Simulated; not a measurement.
# TiOs3: energies, forces and stress near the listed structure

Aim: see how energy, forces, stress and gap of TiOs3 answer to moves of single atoms, further strains and shifts, other functionals. Nothing is relaxed unless a step says so.

Method: DFT PBEsol, scalar-relativistic, plane waves, PAW.

### Step 1. The structure to begin with

The structure is cubic, space group Pm-3m (No. 221). Conventional cell: a = 3.888 Å, b = 3.888 Å, c = 3.888 Å, α = 90.00°, β = 90.00°, γ = 90.00°. Ti (site symmetry m-3m) is surrounded by 12 Os at 2.75 Å. Around Os (site symmetry 4/mmm) lie 4 Ti at 2.75 Å and 8 Os at 2.75 Å.

Structure file:

```
Ti Os
1.0
     3.88773    0.00000    0.00000
     0.00000    3.88773    0.00000
     0.00000    0.00000    3.88773
Ti Os
1 3
Cartesian
  0.0000 0.0000 0.0000
  1.9439 1.9439 0.0000
  1.9439 0.0000 1.9439
  0.0000 1.9439 1.9439
```

The structure comes from the Materials Project (structure only).

### Step 2. Functional and cell changed: r2SCAN

What differs from the listed cell: strain xx, yy, zz, yz, xz, xy = +0.9, +0.9, +0.9, +0.0, +0.0, +0.0 %.

Input file input.yaml:

```yaml
crystal:
  lattice:
    - [3.9239288035, 0.0, 0.0]
    - [0.0, 3.9239288035, 0.0]
    - [0.0, 0.0, 3.9239288035]
  atoms:
    - { symbol: Ti, position: [0.0, 0.0, 0.0] }
    - { symbol: Os, position: [0.5, 0.5, 0.0] }
    - { symbol: Os, position: [0.5, 0.0, 0.5] }
    - { symbol: Os, position: [0.0, 0.5, 0.5] }
basis:
  ecutwfc: 500
kpoints:
  mp_grid: { grid: [12, 12, 12] }
hamiltonian:
  xc: r2scan
scf:
  occupations: { method: gaussian, width: 0.1 }
output:
  forces: true
  stress: true
  eigenvalues: true
```

Log (excerpt; [...] marks lines left out):

```text
Warning: RAYON_NUM_THREADS=1 ignored (pool sized by the plan → 1); use --threads N
[...]
Pseudopotentials: kind: paw
Pseudopotential: Ti, paw, valence charge 12, recommended cutoff 500 eV (meta_gga), Ti.paw
Pseudopotential: Os, paw, valence charge 16, recommended cutoff 500 eV (meta_gga), Os.paw
Functional definition: r2SCAN
[...]
Crystal: 4 atoms, lattice volume = 60.418 Å³
Basis set: ecut = 500 eV, 1551 PW (Γ), exchange–correlation on 120×120×120 points (64 copies of the dense FFT grid, shifted against one another)
Bands: 36, of which v1, the nominal top of the filled ones, is band 30 counted from 1 (29 counted from 0)
Symmetry: 48 space group operations
Space group: Pm-3m (ITA 221), of the structure as read, at distance tolerance 3.9e-5 Å
k-points: 84 of 1728
[...]
SCF iter   1: F=—  HF=-36697.737329 eV  |F-HF|=—  |Δ(HF+E_count)|=         —  Δρ=3.14e-2  dr2=1.05e0  dr2_τ=1.11e-1  ethr=1.77e-3  ⟨swp⟩=4.8  Hψ=9709  notcnv=0
[...]
SCF iter   8: F=-36697.695407 eV  HF=-36697.695407 eV  |F-HF|=3.95e-8  |Δ(HF+E_count)|=   2.17e-7  Δρ=7.17e-6  dr2=5.23e-8  dr2_τ=1.14e-9  ethr=1.67e-10  ⟨swp⟩=6.5  Hψ=10545  notcnv=0
the search or the solves at the SCF's close seem to have found levels that the self-consistency loop had missed (the run counts 1). By its estimate they hold under 1e-12 electrons; where the run keeps them, the occupations were computed again with them
[...]
SCF converged after 8 iterations
Free energy (F): -36697.695407 eV
[...]
E sigma→0 (E₀):  -36697.681022 eV
Entropy (-TS):   -0.028769 eV (-7.192 meV/atom)
Fermi energy:    21.110246 eV
[...]
--- Forces (eV/Å), atoms counted from 1 ---
  atom   1  Ti    -0.00000000     0.00000000    -0.00000000
  atom   2  Os     0.00000000    -0.00000000     0.00000000
  atom   3  Os     0.00000000    -0.00000000     0.00000000
  atom   4  Os     0.00000000    -0.00000000    -0.00000000
[...]
--- Stress (GPa, compression-positive) ---
      -14.382180      -0.000000       0.000000
        0.000000     -14.382180       0.000000
       -0.000000       0.000000     -14.382180
  P = ⅓ Tr σ = -14.3822 GPa (-143.822 kbar)
--- Band table (eV; the first three rows and the last of 84) ---
[...]
```

It took 11 s on 1 thread of an x86-64 CPU, shared host; peak memory 0.63 GiB.

### Step 3. One atom moved

What differs from the listed cell: atom 1 (Ti) moved by 0.23 Å.

Input file input.yaml:

```yaml
crystal:
  lattice:
    - [3.887734, 0.0, 0.0]
    - [0.0, 3.887734, 0.0]
    - [0.0, 0.0, 3.887734]
  atoms:
    - { symbol: Ti, position: [0.0, 0.0578743299, 0.0] }
    - { symbol: Os, position: [0.5, 0.5, 0.0] }
    - { symbol: Os, position: [0.5, 0.0, 0.5] }
    - { symbol: Os, position: [0.0, 0.5, 0.5] }
basis:
  ecutwfc: 420
kpoints:
  mp_grid: { grid: [10, 10, 10] }
hamiltonian:
  xc: pbesol
scf:
  occupations: { method: gaussian, width: 0.1 }
output:
  forces: true
  stress: true
  eigenvalues: true
```

Log (excerpt; [...] marks lines left out):

```text
Warning: RAYON_NUM_THREADS=1 ignored (pool sized by the plan → 1); use --threads N
[...]
[... 1 set-up line as earlier in the session ...]
Pseudopotential: Ti, paw, valence charge 12, recommended cutoff 420 eV (normal), Ti.paw
Pseudopotential: Os, paw, valence charge 16, recommended cutoff 420 eV (normal), Os.paw
Functional definition: PBEsol
[...]
Crystal: 4 atoms, lattice volume = 58.761 Å³
Basis set: ecut = 420 eV, 1189 PW (Γ), exchange–correlation on 54×54×54 points (8 copies of the dense FFT grid, shifted against one another)
Bands: 36, of which v1, the nominal top of the filled ones, is band 30 counted from 1 (29 counted from 0)
Symmetry: 8 space group operations
Space group: P4mm (ITA 99), of the structure as read, at distance tolerance 3.9e-5 Å
k-points: 126 of 1000 (time reversal used)
[...]
SCF iter   1: F=—  HF=-36227.288012 eV  |F-HF|=—  |Δ(HF+E_count)|=         —  Δρ=8.93e-3  dr2=6.29e-2  ethr=1.77e-3  ⟨swp⟩=4.4  Hψ=14306  notcnv=0
[...]
SCF iter   6: F=-36227.283010 eV  HF=-36227.283010 eV  |F-HF|=1.94e-8  |Δ(HF+E_count)|=   8.72e-8  Δρ=6.45e-6  dr2=2.75e-8  ethr=1.67e-10  ⟨swp⟩=6.3  Hψ=16193  notcnv=0
[...]
SCF converged after 6 iterations
Free energy (F): -36227.283010 eV
[...]
E sigma→0 (E₀):  -36227.271542 eV
Entropy (-TS):   -0.022937 eV (-5.734 meV/atom)
Fermi energy:    21.808172 eV
[...]
--- Forces (eV/Å), atoms counted from 1 ---
  atom   1  Ti    -0.00000000    -1.84292708     0.00000000
  atom   2  Os     0.00000000     1.09510632     0.00000000
  atom   3  Os    -0.00000000    -0.34728220     0.00000000
  atom   4  Os     0.00000000     1.09510632     0.00000000
[...]
--- Stress (GPa, compression-positive) ---
       -7.600145       0.000000       0.000000
        0.000000      -8.604780       0.000000
        0.000000       0.000000      -7.600145
  P = ⅓ Tr σ = -7.9350 GPa (-79.350 kbar)
--- Band table (eV; the first three rows and the last of 126) ---
[...]
```

It took 8.2 s on 1 thread of an x86-64 CPU, shared host; peak memory 0.52 GiB.

### Step 4. A distortion of lower symmetry

The change: strain xx, yy, zz, yz, xz, xy = -3.5, -3.5, -3.5, -1.0, -1.0, +1.0 %; atoms moved by 0.15 Å root mean square, at most 0.16 Å.

Input file input.yaml:

```yaml
crystal:
  lattice:
    - [3.7506136218, 0.03887734, -0.03887734]
    - [0.03887734, 3.7506136218, -0.03887734]
    - [-0.03887734, -0.03887734, 3.7506136218]
  atoms:
    - { symbol: Ti, position: [-0.0165482441, -0.0165482441, 0.0165482441] }
    - { symbol: Os, position: [0.5240850631, 0.4727527094, -0.0197104716] }
    - { symbol: Os, position: [0.4727527094, 0.0197104716, 0.4759149369] }
    - { symbol: Os, position: [0.0197104716, 0.5240850631, 0.5272472906] }
basis:
  ecutwfc: 420
kpoints:
  mp_grid: { grid: [12, 12, 12] }
hamiltonian:
  xc: pbesol
scf:
  occupations: { method: gaussian, width: 0.1 }
output:
  forces: true
  stress: true
  eigenvalues: true
```

Log (excerpt; [...] marks lines left out):

```text
Warning: RAYON_NUM_THREADS=1 ignored (pool sized by the plan → 1); use --threads N
[...]
[... 4 set-up lines as earlier in the session ...]
[...]
Crystal: 4 atoms, lattice volume = 52.743 Å³
Basis set: ecut = 420 eV, 1021 PW (Γ), exchange–correlation on 54×54×54 points (8 copies of the dense FFT grid, shifted against one another)
Bands: 36, of which v1, the nominal top of the filled ones, is band 30 counted from 1 (29 counted from 0)
Symmetry: 3 space group operations
Space group: R3 (ITA 146), of the structure as read, at distance tolerance 3.8e-5 Å
k-points: 294 of 1728 (time reversal used)
[...]
SCF iter   1: F=—  HF=-36226.665169 eV  |F-HF|=—  |Δ(HF+E_count)|=         —  Δρ=1.09e-2  dr2=7.15e-2  ethr=1.77e-3  ⟨swp⟩=4.9  Hψ=34640  notcnv=0
[...]
SCF iter   6: F=-36226.656170 eV  HF=-36226.656170 eV  |F-HF|=1.49e-8  |Δ(HF+E_count)|=   1.14e-7  Δρ=7.21e-6  dr2=2.03e-8  ethr=1.67e-10  ⟨swp⟩=6.5  Hψ=37103  notcnv=0
[...]
SCF converged after 6 iterations
Free energy (F): -36226.656170 eV
[...]
E sigma→0 (E₀):  -36226.646743 eV
Entropy (-TS):   -0.018854 eV (-4.713 meV/atom)
Fermi energy:    24.899259 eV
[...]
--- Forces (eV/Å), atoms counted from 1 ---
  atom   1  Ti     0.48325763     0.48325763    -0.48325763
  atom   2  Os    -0.76459784     1.41536786     1.13402577
  atom   3  Os     1.41536786    -1.13402577     0.76459784
  atom   4  Os    -1.13402577    -0.76459784    -1.41536786
[...]
--- Stress (GPa, compression-positive) ---
       36.150806      -5.699359       5.699359
       -5.699359      36.150806       5.699359
        5.699359       5.699359      36.150806
  P = ⅓ Tr σ = 36.1508 GPa (361.508 kbar)
--- Band table (eV; the first three rows and the last of 294) ---
[...]
```

It took 17 s on 1 thread of an x86-64 CPU, shared host; peak memory 0.7 GiB.

### Step 5. All points side by side

```
step                                 case  energy (meV/atom)  pressure (GPa)  largest force (eV/Å)  gap on the mesh (eV)
   2  functional and cell changed: r2SCAN                n/a           -14.4                  0.00                  0.00
   3                       one atom moved               +0.0            -7.9                  1.84                  0.00
   4       a distortion of lower symmetry            +156.2*            36.2                  1.97                  0.00
```

Energies are counted from step 3, with the smearing taken to zero; a star marks another k mesh, which can shift energies by itself, so starred rows don't rank against the others. Other atoms or functionals have another zero of energy (n/a). A gap of 0.00 means none on the mesh at this level.

In words: Among the distorted cells of the listed formula and level the largest force, 1.97 eV/Å, comes in step 4, shared by 3 atoms. The distorted cells of the listed formula and level show no gap on the mesh. The runs treat Os without spin-orbit coupling.
